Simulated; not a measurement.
**KCl (Pm-3m): seeking the equilibrium cell**

Aim: the volume at which the pressure of KCl (Pm-3m) vanishes.

Program: an electronic-structure code. Level of theory: DFT PBE, scalar-relativistic, plane waves, PAW. These are calculated values, not measurements.

## Step 1: The system as given

The structure is cubic, space group Pm-3m (No. 221). Conventional cell: a = 3.634 Å, b = 3.634 Å, c = 3.634 Å, α = 90.00°, β = 90.00°, γ = 90.00°. Around K (site symmetry m-3m) lie 8 Cl at 3.15 Å. Around Cl (site symmetry m-3m) lie 8 K at 3.15 Å.

Structure file:

```
CELL_PARAMETERS angstrom
3.63400 0.00000 0.00000
0.00000 3.63400 0.00000
0.00000 0.00000 3.63400
ATOMIC_POSITIONS crystal
K 0.00000 0.00000 0.00000
Cl 0.50000 0.50000 0.50000
```

## Step 2: First run, at the start cell

File input.yaml:

```yaml
crystal:
  lattice:
    - [3.634, 0.0, 0.0]
    - [0.0, 3.634, 0.0]
    - [0.0, 0.0, 3.634]
  atoms:
    - { symbol: K, position: [0.0, 0.0, 0.0] }
    - { symbol: Cl, position: [0.5, 0.5, 0.5] }
basis:
  ecutwfc: 420
  ecutrho_ratio: 4
kpoints:
  mp_grid: { grid: [8, 8, 8] }
hamiltonian:
  xc: pbe
scf:
  occupations: { method: gaussian, width: 0.05 }
output:
  forces: true
  stress: true
  eigenvalues: true
```

On the command line:

```console
$ dft run input.yaml --threads 1 --pin off --max-ram 2560MiB --backend cpu --events-out ev --progress --plain --runs-dir out
```

What it wrote, cut to the lines that bear on the results:

```text
Warning: RAYON_NUM_THREADS=1 ignored (pool sized by the plan → 1); use --threads N
[...]
Pseudopotentials: kind: paw
Pseudopotential: K, paw, valence charge 9, recommended cutoff 420 eV (normal), K.paw
Pseudopotential: Cl, paw, valence charge 7, recommended cutoff 420 eV (normal), Cl.paw
Functional definition: PBE
[...]
Crystal: 2 atoms, lattice volume = 47.990 Å³
Basis set: ecut = 420 eV, 925 PW (Γ), exchange–correlation on 50×50×50 points (8 copies of the dense FFT grid, shifted against one another)
Bands: 12, of which v1, the nominal top of the filled ones, is band 8 counted from 1 (7 counted from 0)
Symmetry: 48 space group operations
Space group: Pm-3m (ITA 221), of the structure as read, at distance tolerance 3.6e-5 Å
k-points: 35 of 512
[...]
SCF iter   1: F=—  HF=-2620.969842 eV  |F-HF|=—  |Δ(HF+E_count)|=         —  Δρ=2.93e-4  dr2=6.30e-5  ethr=1.77e-3  ⟨swp⟩=5.8  Hψ=2664  notcnv=0
[...]
SCF iter   6: F=-2620.969511 eV  HF=-2620.969511 eV  |F-HF|=2.52e-8  |Δ(HF+E_count)|=   8.47e-8  Δρ=7.62e-6  dr2=3.33e-8  ethr=6.25e-10  ⟨swp⟩=4.0  Hψ=1249  notcnv=0
[...]
SCF converged after 6 iterations
Free energy (F): -2620.969511 eV
[...]
E sigma→0 (E₀):  -2620.969511 eV
Fermi energy:    6.358665 eV
[...]
--- Forces (eV/Å), atoms counted from 1 ---
  atom   1  K     -0.00000000     0.00000000     0.00000000
  atom   2  Cl     0.00000000     0.00000000    -0.00000000
[...]
--- Stress (GPa, compression-positive) ---
        4.462215      -0.000000       0.000000
       -0.000000       4.462215       0.000000
        0.000000       0.000000       4.462215
  P = ⅓ Tr σ = 4.4622 GPa (44.622 kbar)
--- Band table (eV; the first three rows and the last of 35) ---
  k-point 0: bands = ["-24.2446", "-9.3475", "-7.5906", "-7.5906", "-7.5906", "3.3361", "3.3361", "3.3361", "9.1501", "9.9269", "9.9269", "14.5327"]
[...]
```

Run time: 2.3 s. Hardware: 1 thread of Arm Neoverse N1, shared host; peak memory 0.28 GiB.

In short: volume 23.995 Å³/atom, pressure 4.46 GPa, gap on the mesh 5.58 eV.

## Step 3: A new volume, run 2

input.yaml, as its differences from that of step 2:

```diff
@@ -2,5 +2,5 @@
   lattice:
-    - [3.634, 0.0, 0.0]
-    - [0.0, 3.634, 0.0]
-    - [0.0, 0.0, 3.634]
+    - [3.6696833344, 0.0, 0.0]
+    - [0.0, 3.6696833344, 0.0]
+    - [0.0, 0.0, 3.6696833344]
   atoms:
```

On the command line:

```console
$ dft run input.yaml --threads 1 --pin off --max-ram 2560MiB --backend cpu --events-out ev --progress --plain --runs-dir out
```

What it wrote, cut to the lines that bear on the results:

```text
Warning: RAYON_NUM_THREADS=1 ignored (pool sized by the plan → 1); use --threads N
[...]
Pseudopotentials: kind: paw
Pseudopotential: K, paw, valence charge 9, recommended cutoff 420 eV (normal), K.paw
Pseudopotential: Cl, paw, valence charge 7, recommended cutoff 420 eV (normal), Cl.paw
Functional definition: PBE
[...]
Crystal: 2 atoms, lattice volume = 49.418 Å³
Basis set: ecut = 420 eV, 949 PW (Γ), exchange–correlation on 50×50×50 points (8 copies of the dense FFT grid, shifted against one another)
Bands: 12, of which v1, the nominal top of the filled ones, is band 8 counted from 1 (7 counted from 0)
Symmetry: 48 space group operations
Space group: Pm-3m (ITA 221), of the structure as read, at distance tolerance 3.7e-5 Å
k-points: 35 of 512
[...]
SCF iter   1: F=—  HF=-2621.004792 eV  |F-HF|=—  |Δ(HF+E_count)|=         —  Δρ=2.72e-4  dr2=5.58e-5  ethr=1.77e-3  ⟨swp⟩=6.0  Hψ=2678  notcnv=0
[...]
SCF iter   6: F=-2621.004447 eV  HF=-2621.004447 eV  |F-HF|=1.93e-8  |Δ(HF+E_count)|=   7.59e-8  Δρ=9.69e-6  dr2=3.70e-8  ethr=4.42e-10  ⟨swp⟩=2.0  Hψ=1505  notcnv=0
[...]
SCF converged after 6 iterations
Free energy (F): -2621.004447 eV
[...]
E sigma→0 (E₀):  -2621.004447 eV
Fermi energy:    6.004350 eV
[...]
--- Forces (eV/Å), atoms counted from 1 ---
  atom   1  K      0.00000000     0.00000000    -0.00000000
  atom   2  Cl     0.00000000     0.00000000     0.00000000
[...]
--- Stress (GPa, compression-positive) ---
        3.405741       0.000000       0.000000
       -0.000000       3.405741       0.000000
        0.000000       0.000000       3.405741
  P = ⅓ Tr σ = 3.4057 GPa (34.057 kbar)
--- Band table (eV; the first three rows and the last of 35) ---
  k-point 0: bands = ["-24.5565", "-9.5553", "-7.9115", "-7.9115", "-7.9115", "3.0638", "3.0638", "3.0638", "8.7179", "9.6974", "9.6974", "14.1891"]
[...]
```

Run time: 2.4 s. Hardware: 1 thread of Arm Neoverse N1, shared host; peak memory 0.28 GiB.

Result: volume 24.709 Å³/atom, pressure 3.41 GPa, gap on the mesh 5.43 eV.

## Step 4: A new volume, run 3

input.yaml, as its differences from that of step 3:

```diff
@@ -2,5 +2,5 @@
   lattice:
-    - [3.6696833344, 0.0, 0.0]
-    - [0.0, 3.6696833344, 0.0]
-    - [0.0, 0.0, 3.6696833344]
+    - [3.8109618139, 0.0, 0.0]
+    - [0.0, 3.8109618139, 0.0]
+    - [0.0, 0.0, 3.8109618139]
   atoms:
```

On the command line:

```console
$ dft run input.yaml --threads 1 --pin off --max-ram 2560MiB --backend cpu --events-out ev --progress --plain --runs-dir out
```

What it wrote, cut to the lines that bear on the results:

```text
Warning: RAYON_NUM_THREADS=1 ignored (pool sized by the plan → 1); use --threads N
[...]
Pseudopotentials: kind: paw
Pseudopotential: K, paw, valence charge 9, recommended cutoff 420 eV (normal), K.paw
Pseudopotential: Cl, paw, valence charge 7, recommended cutoff 420 eV (normal), Cl.paw
Functional definition: PBE
[...]
Crystal: 2 atoms, lattice volume = 55.348 Å³
Basis set: ecut = 420 eV, 1045 PW (Γ), exchange–correlation on 54×54×54 points (8 copies of the dense FFT grid, shifted against one another)
Bands: 12, of which v1, the nominal top of the filled ones, is band 8 counted from 1 (7 counted from 0)
Symmetry: 48 space group operations
Space group: Pm-3m (ITA 221), of the structure as read, at distance tolerance 3.8e-5 Å
k-points: 35 of 512
[...]
SCF iter   1: F=—  HF=-2621.068952 eV  |F-HF|=—  |Δ(HF+E_count)|=         —  Δρ=3.49e-4  dr2=1.08e-4  ethr=1.77e-3  ⟨swp⟩=6.4  Hψ=2703  notcnv=0
[...]
SCF iter   6: F=-2621.068725 eV  HF=-2621.068725 eV  |F-HF|=2.56e-10  |Δ(HF+E_count)|=   6.86e-9  Δρ=9.15e-7  dr2=5.26e-10  ethr=1.38e-10  ⟨swp⟩=2.0  Hψ=1363  notcnv=0
[...]
SCF converged after 6 iterations
Free energy (F): -2621.068725 eV
[...]
E sigma→0 (E₀):  -2621.068725 eV
Fermi energy:    4.756697 eV
[...]
--- Forces (eV/Å), atoms counted from 1 ---
  atom   1  K     -0.00000000    -0.00000000     0.00000000
  atom   2  Cl     0.00000000    -0.00000000     0.00000000
[...]
--- Stress (GPa, compression-positive) ---
        0.376726       0.000000       0.000000
       -0.000000       0.376726       0.000000
        0.000000       0.000000       0.376726
  P = ⅓ Tr σ = 0.3767 GPa (3.767 kbar)
--- Band table (eV; the first three rows and the last of 35) ---
  k-point 0: bands = ["-25.7069", "-10.2970", "-9.0895", "-9.0895", "-9.0895", "2.1039", "2.1039", "2.1039", "7.2021", "8.8528", "8.8528", "12.9264"]
[...]
```

Run time: 2.6 s. Hardware: 1 thread of Arm Neoverse N1, shared host; peak memory 0.29 GiB.

Read off: volume 27.674 Å³/atom, pressure 0.38 GPa, gap on the mesh 4.89 eV.

## Step 5: A new volume, run 4

input.yaml, as its differences from that of step 4:

```diff
@@ -2,5 +2,5 @@
   lattice:
-    - [3.8109618139, 0.0, 0.0]
-    - [0.0, 3.8109618139, 0.0]
-    - [0.0, 0.0, 3.8109618139]
+    - [3.835419943, 0.0, 0.0]
+    - [0.0, 3.835419943, 0.0]
+    - [0.0, 0.0, 3.835419943]
   atoms:
```

On the command line:

```console
$ dft run input.yaml --threads 1 --pin off --max-ram 2560MiB --backend cpu --events-out ev --progress --plain --runs-dir out
```

What it wrote, cut to the lines that bear on the results:

```text
Warning: RAYON_NUM_THREADS=1 ignored (pool sized by the plan → 1); use --threads N
[...]
Pseudopotentials: kind: paw
Pseudopotential: K, paw, valence charge 9, recommended cutoff 420 eV (normal), K.paw
Pseudopotential: Cl, paw, valence charge 7, recommended cutoff 420 eV (normal), Cl.paw
Functional definition: PBE
[...]
Crystal: 2 atoms, lattice volume = 56.421 Å³
Basis set: ecut = 420 eV, 1141 PW (Γ), exchange–correlation on 54×54×54 points (8 copies of the dense FFT grid, shifted against one another)
Bands: 12, of which v1, the nominal top of the filled ones, is band 8 counted from 1 (7 counted from 0)
Symmetry: 48 space group operations
Space group: Pm-3m (ITA 221), of the structure as read, at distance tolerance 3.8e-5 Å
k-points: 35 of 512
[...]
SCF iter   1: F=—  HF=-2621.070153 eV  |F-HF|=—  |Δ(HF+E_count)|=         —  Δρ=3.56e-4  dr2=1.11e-4  ethr=1.77e-3  ⟨swp⟩=6.6  Hψ=2704  notcnv=0
[...]
SCF iter   6: F=-2621.069967 eV  HF=-2621.069967 eV  |F-HF|=2.50e-9  |Δ(HF+E_count)|=   6.53e-9  Δρ=2.24e-6  dr2=3.96e-9  ethr=1.80e-10  ⟨swp⟩=2.0  Hψ=1363  notcnv=0
[...]
SCF converged after 6 iterations
Free energy (F): -2621.069967 eV
[...]
E sigma→0 (E₀):  -2621.069967 eV
Fermi energy:    4.563518 eV
[...]
--- Forces (eV/Å), atoms counted from 1 ---
  atom   1  K     -0.00000000     0.00000000    -0.00000000
  atom   2  Cl     0.00000000    -0.00000000     0.00000000
[...]
--- Stress (GPa, compression-positive) ---
        0.001027       0.000000       0.000000
        0.000000       0.001027       0.000000
        0.000000       0.000000       0.001027
  P = ⅓ Tr σ = 0.0010 GPa (0.010 kbar)
--- Band table (eV; the first three rows and the last of 35) ---
  k-point 0: bands = ["-25.8931", "-10.4133", "-9.2795", "-9.2795", "-9.2795", "1.9552", "1.9552", "1.9552", "6.9681", "8.7162", "8.7162", "12.7224"]
[...]
```

Wall time 2.7 s (1 thread of Arm Neoverse N1, shared host); peak memory 0.29 GiB.

This gives: volume 28.210 Å³/atom, pressure 0.00 GPa, mesh gap 4.81 eV.

## Step 6: The runs together

| run | functional | volume (Å³/atom) | pressure (GPa) | energy from the first of its functional (meV/atom) | k mesh |
| --- | --- | --- | --- | --- | --- |
| 1 | PBE | 23.995 | 4.46 | 0.0 | 8×8×8 |
| 2 | PBE | 24.709 | 3.41 | -17.5 | 8×8×8 |
| 3 | PBE | 27.674 | 0.38 | -49.6 | 8×8×8 |
| 4 | PBE | 28.210 | 0.00 | -50.2 | 8×8×8 |

## Step 7: Outcome

| quantity | value |
| --- | --- |
| volume | 28.210 Å³/atom |
| pressure | 0.00 GPa |
| conventional cell | a = 3.835 Å, b = 3.835 Å, c = 3.835 Å, α = 90.00°, β = 90.00°, γ = 90.00° |
| gap on the mesh | 4.81 eV |

What this shows: The volume went from 24.00 to 28.21 Å³/atom (+17.6 %), where 0.00 GPa is left.

These are semilocal Kohn-Sham gaps, which aren't the measured quantity. Such gaps usually fall short of the measured ones.
